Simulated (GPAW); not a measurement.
CuCl2:

```xyz
3
Lattice="4.5206 0.0000 0.0000 0.0000 4.5206 0.0000 0.0000 0.0000 4.3177" Properties=species:S:1:pos:R:3 pbc="T T T"
Cu    0.0000    0.0000    0.0000
Cl    0.0000    2.2603    0.0000
Cl    2.2603    0.0000    0.0000
```

Measurements of this composition are mostly on another form, of space group No. 12.

Base run:

```yaml
Program: GPAW 26.7.0
Functional: PBEsol
Potentials_or_basis: PAW data sets generated in the run's folder for this functional
Cutoff: 600 eV
Basis: pw
k_mesh: 5 × 5 × 5
Occupations: fermi-dirac, width 0.05 eV
Spin: no spin polarisation
```

Its results: pressure -1.4 GPa.

Q: The run is repeated on the same cell with these changes: functional from PBEsol to LDA; potentials or basis from PAW data sets generated in the run's folder for this functional to the program's PAW data sets (release 1.2.1) made for this functional. What comes out?

A: Pressure -3.2 GPa.

Caveats: with these Cu and Au data sets, volumes or pressures lay over 1.5 % or 2 GPa off other programs in two to four cells of ten; an odd number of electrons without spin polarisation forces a metal; a magnetic or distorted state may lie lower; the run has no spin polarisation; this functional lacks dispersion, which binds the layers, so the pressure and a relaxed spacing across them are unreliable (some runs).

Wall times with 3 atoms in the input: PBEsol band structure, 92 s; LDA band structure, 93 s. They ran on one thread of Arm Neoverse V2. Each time covers all that its run computed. The hosts were shared with other jobs.
